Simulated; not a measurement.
# RbScS2: stress in a strained cell, part 2 of 2

RbScS2 is deformed so: equal xx and yy strain of -2 %. What stress and forces result, by LAPW, PAW and all-electron datasets made for the crystal?

DFT PBEsol; a database cell (COD). «Crystal datasets» are all-electron PAW datasets made for this crystal. Earlier steps stand in the parts before.

### Step 5. All-electron PAW on datasets made for the crystal

Contents of input.yaml:

```yaml
crystal:
  lattice:
    - [1.8766508528, 1.083484875, 7.552]
    - [-1.8766508528, 1.083484875, 7.552]
    - [0.0, -2.16696975, 7.552]
  atoms:
    - { symbol: Rb, position: [0.0, 0.0, 0.0] }
    - { symbol: Sc, position: [0.5, 0.5, 0.5] }
    - { symbol: S, position: [0.22811, 0.22811, 0.22811] }
    - { symbol: S, position: [0.77189, 0.77189, 0.77189] }
kpoints:
  mp_grid: { grid: [9, 9, 9] }
scf:
  occupations: { method: fermi_dirac, width: 0.01 }
hamiltonian:
  xc: pbesol
  pseudopotentials: { kind: all_electron, datasets: crystal }
output:
  forces: true
  stress: true
  eigenvalues: true
  efg: { contact_densities: true }
```

Started as:

```
$ dft run input.yaml --threads 1 --pin off --max-ram 4096MiB --backend cpu --events-out ev --progress --plain --runs-dir out
```

Log:

```text
basis.fft_grid_basis auto: the FFT boxes are laid along the combinations [[1, 0, -1], [0, 1, -1], [0, 0, 1]] of the cell's own vectors, 3.753, 3.753 and 7.857 Å long. The dense box has 20×20×40 points. Along the cell's own vectors, as sized, it would have 40×40×40, 4.00 times as many. Of the 12 symmetry operations that the crystal satisfies within crystal.symmetry.tolerance (time reversal apart; of a slab, those that keep its plane) the dense box along the cell's own vectors carries 12, and the one as laid loses 8 of those. basis.fft_grid_basis: typed keeps the cell's own vectors: state it where this run's energies or levels are differenced outside the engine with another run's, or held beside a run that keeps those vectors.
hamiltonian.pseudopotentials.datasets: crystal makes datasets for this crystal and solves the spheres of its atoms anew in each pass: cutoff 240.0 eV, the density's 960.0 eV; for an error of 0.50 meV an atom under PBE, 2.0 meV for the cell; an energy difference from a run of another recipe may be off by several times the error for the cell, under r2SCAN by more, where some 0.1 meV an atom stays at smaller errors; S in spheres of 1.233 Å, 6 of its electrons in bands; Sc in spheres of 1.339 Å, 11 of its electrons in bands; Rb in spheres of 1.376 Å, 9 of its electrons in bands
Rb: output.efg is read without spin–orbit coupling, which moves field gradients at and beside such atoms by some per cent and up to a factor of two; PAW files take it under magnetization.noncollinear and magnetization.spin_orbit
Engine: dft
Pseudopotentials: kind: all_electron
Pseudopotential: Rb, paw, valence charge 9, recommended cutoff 240 eV (normal), Koelling and Harmon's equation, gaussian nucleus
Pseudopotential: Sc, paw, valence charge 11, recommended cutoff 240 eV (normal), Koelling and Harmon's equation, gaussian nucleus
Pseudopotential: S, paw, valence charge 6, recommended cutoff 240 eV (normal), Koelling and Harmon's equation, gaussian nucleus
Functional definition: PBEsol
  exchange = pbesol_x
  correlation = pbesol_c
Crystal: 4 atoms, lattice volume = 92.134 Å³
Basis set: ecut = 240 eV, 769 PW (Γ), FFT grids on a1−a3, a2−a3, a3, exchange–correlation on 40×40×80 points (8 copies of the dense FFT grid, shifted against one another)
Bands: 20, of which v1, the nominal top of the filled ones, is band 16 counted from 1 (15 counted from 0)
Symmetry: 12 space group operations
Space group: R-3m (ITA 166), of the structure as read, at distance tolerance 4.5e-5 Å
k-points: 85 of 729
Non-local potential: Rb, projectors of the file, l = 0: 2, l = 1: 2, l = 2: 2
Non-local potential: Sc, projectors of the file, l = 0: 3, l = 1: 2, l = 2: 2
Non-local potential: S, projectors of the file, l = 0: 1, l = 1: 1, l = 2: 2
PAW form: soft (Blöchl's): semilocal exchange-correlation on the pseudo side does not see the compensation charge
PAW one-centre angular grid: Rb, 110 points (default); XC on its mesh's 1897 points in the sphere
PAW one-centre angular grid: Sc, 590 points (default); XC on its mesh's 1949 points in the sphere
PAW one-centre angular grid: S, 110 points (default); XC on its mesh's 1953 points in the sphere
Initial density: superposition of atomic densities (neutral atoms: chi_scale 0, normalization atom)
Initial wavefunctions: pseudopotential atomic-orbital guess
Functional: x = pbesol(κ = 0.804, μ = 0.12345679012345678), c = pbesol(β = 0.046)
iter 1 solved again at ethr=1.18e-2 eV; its pass at ethr=1.00e-1 eV (dr2=3.78e0 eV) is discarded
SCF iter   1: F=—  HF=-123542.594447 eV  |F-HF|=—  |Δ(HF+E_count)|=         —  Δρ=4.36e-2  dr2=3.70e0  ethr=1.18e-2  ⟨swp⟩=4.4  Hψ=8680  notcnv=0
preconditioner: auto → Resta (q_TF=auto, 2.287 Å⁻¹)  ε∞=4.5  [insulator: Δε(μ)=2.743 eV  Ē_g=9.732 eV  σ=0.010 eV  W_gap=1.00  n_scr=22 (ndim 8)  ℏωp=18.1 eV  f_vac=0.000  D(μ)=0.00/eV (n_scr^D=0)  ε∞_Penn≈4.5]
SCF iter   2: F=—  HF=-123541.683806 eV  |F-HF|=—  |Δ(HF+E_count)|=   9.11e-1  Δρ=1.68e-2  dr2=6.66e-1  ethr=1.16e-2  ⟨swp⟩=4.1  Hψ=4411  notcnv=0  defer=2
SCF iter   3: F=—  HF=-123541.533429 eV  |F-HF|=—  |Δ(HF+E_count)|=   1.50e-1  Δρ=7.70e-3  dr2=9.85e-2  ethr=2.08e-3  ⟨swp⟩=3.9  Hψ=4674  notcnv=0  defer=27
SCF iter   4: F=—  HF=-123541.517837 eV  |F-HF|=—  |Δ(HF+E_count)|=   1.56e-2  Δρ=2.83e-3  dr2=1.21e-2  ethr=3.08e-4  ⟨swp⟩=4.7  Hψ=4494  notcnv=0  defer=37
iter 5 solved again at ethr=3.61e-6 eV; its pass at ethr=3.80e-5 eV (dr2=1.16e-3 eV) is discarded
SCF iter   5: F=—  HF=-123541.519287 eV  |F-HF|=—  |Δ(HF+E_count)|=   1.45e-3  Δρ=8.63e-4  dr2=1.16e-3  ethr=3.61e-6  ⟨swp⟩=2.6  Hψ=8688  notcnv=0  defer=39
SCF iter   6: F=—  HF=-123541.519446 eV  |F-HF|=—  |Δ(HF+E_count)|=   1.60e-4  Δρ=2.65e-4  dr2=1.01e-4  ethr=3.61e-6  ⟨swp⟩=3.9  Hψ=3988  notcnv=0  defer=15
SCF iter   7: F=—  HF=-123541.519531 eV  |F-HF|=—  |Δ(HF+E_count)|=   8.42e-5  Δρ=6.29e-5  dr2=6.25e-6  ethr=3.15e-7  ⟨swp⟩=3.2  Hψ=4023  notcnv=0  defer=12
SCF iter   8: F=—  HF=-123541.519533 eV  |F-HF|=—  |Δ(HF+E_count)|=   2.15e-6  Δρ=2.57e-5  dr2=6.38e-7  ethr=1.95e-8  ⟨swp⟩=3.3  Hψ=4163  notcnv=0  defer=7
SCF iter   9: F=-123541.519533 eV  HF=-123541.519533 eV  |F-HF|=1.53e-8  |Δ(HF+E_count)|=   4.99e-8  Δρ=6.06e-6  dr2=6.30e-8  ethr=1.99e-9  ⟨swp⟩=3.1  Hψ=3722  notcnv=0  defer=6
SCF 1 converged in 9 iterations: F = -123541.519528 eV  dr2 = 6.30e-8
  Residual-converged pass: ⟨swp⟩=4.9  Hψ=5302  notcnv=0  max |occ|·‖R‖ = 6.6e-6 eV (tolerance 6.7e-6 eV)  dr2=6.08e-8  dr2_onsite=2.34e-8  max |Δocc| = 0.0e0
SCF converged after 9 iterations
Free energy (F): -123541.519528 eV
Harris-Foulkes:  -123541.519528 eV  (|F-HF|=1.53e-8)
Internal energy: -123541.519528 eV  (E = F + TS)
E sigma→0 (E₀):  -123541.519528 eV
Past the cutoff: the bands carry plane waves up to 1.75 times it, of which those up to 1.5 times it add -0.000294 eV an atom, each by itself; the spheres take 0.000104 eV an atom off the energy for waves past 1.75 times it
By the cutoff:   a pressure is off by up to 0.005 GPa (1.2 times the spheres' own share and the shells' term, over an atom's volume, and 0.004 GPa: a bound that held against runs at twice the plane waves)
Past the cutoffs: a stress includes 0.0009 GPa for waves and charges beyond them, in addition to the slope of what the spheres take
In the spheres:  the bands' charges fall short by 3.4e-6 e at most (sound up to 1e-3)
Fermi energy:    8.726665 eV
--- Per-component energies (eV) ---
  The terms above E_closure are by the made datasets' own strengths, without shells solved beside the bands.
--- Forces (eV/Å), atoms counted from 1 ---
  atom   1  Rb    -0.00000000     0.00000000     0.00000000
  atom   2  Sc     0.00000000     0.00000000    -0.00000000
  atom   3  S      0.00000000    -0.00000000     0.11999106
  atom   4  S     -0.00000000     0.00000000    -0.11999106
  max |Σ_I F_I| component: 2.89e-19 eV/Å
--- Stress (GPa, compression-positive) ---
        1.760271       0.000000       0.000000
        0.000000       1.760271       0.000000
        0.000000       0.000000       0.160983
  P = ⅓ Tr σ = 1.2272 GPa (12.272 kbar)
--- PAW observables at the nuclei: V_zz in 10²¹ V/m², potentials from the cell's mean, atoms counted from 1 ---
  atom   1  Rb V_zz =    -9.236999   η = 0.0000   by run symmetry: allowed
            electrostatic potential = -5304.852077 V   contact ρ = 361414.636640 e/Å³
  atom   2  Sc V_zz =    +0.318984   η = 0.0000   by run symmetry: allowed
            electrostatic potential = -2365.742650 V   contact ρ = 48472.269607 e/Å³
  atom   3  S  V_zz =    -0.035790   η = 0.0000   by run symmetry: allowed
            electrostatic potential = -1632.835313 V   contact ρ = 19716.135997 e/Å³
  atom   4  S  V_zz =    -0.035790   η = 0.0000   by run symmetry: allowed
            electrostatic potential = -1632.835313 V   contact ρ = 19716.135997 e/Å³
--- Band table (eV; the first three rows and the last of 85) ---
  k-point 0: bands = ["-40.7070", "-19.4428", "-19.3738", "-19.3738", "-18.4630", "-4.2151", "-3.8965", "-2.1829", "-2.1829", "-1.7759", "4.2947", "6.1054", "6.1054", "7.4831", "7.9542", "7.9542", "10.3033", "10.3981"]
  k-point 1: bands = ["-40.7061", "-19.4401", "-19.3864", "-19.3765", "-18.4492", "-4.1433", "-3.8282", "-2.3015", "-2.2118", "-1.8218", "4.4626", "5.8738", "6.1385", "7.2771", "7.5156", "7.7328", "10.3470", "10.5895"]
  k-point 2: bands = ["-40.7038", "-19.4337", "-19.4178", "-19.3834", "-18.4140", "-3.9453", "-3.6798", "-2.5499", "-2.2837", "-1.9382", "4.8290", "5.4308", "6.1587", "6.2165", "7.3109", "7.3806", "10.1769", "11.0544"]
  k-point 84: bands = ["-40.7061", "-19.4404", "-19.3864", "-19.3765", "-18.4489", "-4.4366", "-3.2889", "-2.2657", "-2.2119", "-2.1655", "4.9228", "5.6560", "6.1627", "6.9823", "7.3231", "7.6772", "10.3376", "10.6418"]
```

It took 27 s on 1 thread of Arm Neoverse V2, shared host; peak memory 0.8 GiB.

In short: pressure 1.23 GPa; gap on the k mesh 1.55 eV (an odd mesh misses the zone boundary); largest force 0.120 eV/Å; Vzz Rb1 -9.24 (η = 0.00), Sc2 0.32 (η = 0.00), S3 -0.04 (η = 0.00) (10²¹ V/m²).

### Step 6. Side by side

Stress (GPa, compression positive):

| method | xx | yy | zz | yz | xz | xy |
| --- | --- | --- | --- | --- | --- | --- |
| LAPW | 1.76 | 1.76 | 0.16 | 0.00 | 0.00 | 0.00 |
| PAW | 1.76 | 1.76 | 0.16 | 0.00 | 0.00 | 0.00 |
| crystal datasets | 1.76 | 1.76 | 0.16 | 0.00 | 0.00 | 0.00 |

Forces (eV/Å):

| atom | LAPW x | LAPW y | LAPW z | PAW x | PAW y | PAW z | crystal datasets x | crystal datasets y | crystal datasets z |
| --- | --- | --- | --- | --- | --- | --- | --- | --- | --- |
| Rb1 | 0.000 | 0.000 | 0.000 | 0.000 | 0.000 | 0.000 | 0.000 | 0.000 | 0.000 |
| Sc2 | 0.000 | 0.000 | 0.000 | 0.000 | 0.000 | 0.000 | 0.000 | 0.000 | 0.000 |
| S3 | 0.000 | 0.000 | 0.120 | 0.000 | 0.000 | 0.119 | 0.000 | 0.000 | 0.120 |
| S4 | 0.000 | 0.000 | -0.120 | 0.000 | 0.000 | -0.119 | 0.000 | 0.000 | -0.120 |

| method | pressure (GPa) | gap on the k mesh (eV) | largest force (eV/Å) | Vzz Rb1 (10²¹ V/m²) | Vzz Sc2 (10²¹ V/m²) | Vzz S3 (10²¹ V/m²) | SCF cycles, by the record's count |
| --- | --- | --- | --- | --- | --- | --- | --- |
| LAPW | 1.23 | 1.55 | 0.120 | – | – | – | 10 |
| PAW | 1.23 | 1.55 | 0.119 | -9.37 | 0.29 | -0.04 | 6 |
| crystal datasets | 1.23 | 1.55 | 0.120 | -9.24 | 0.32 | -0.04 | 9 |

### Step 7. Results

What follows sums up all 2 parts.

| quantity | value |
| --- | --- |
| pressure | LAPW 1.23, PAW 1.23, crystal datasets 1.23 GPa |
| largest shear or deviatoric stress (LAPW) | 1.07 GPa |

In words: The largest part of the stress beyond the pressure is 1.07 GPa in size, in the zz component; the atoms are carried along and not relaxed. No run of the undeformed cell stands beside it, so pressure and stress hold what the given cell had before the change, as far as its symmetry allows. PAW: stress within 0.01 GPa of LAPW, forces within 1 meV/Å. Crystal datasets: stress within 0.01 GPa of LAPW, forces within 1 meV/Å.
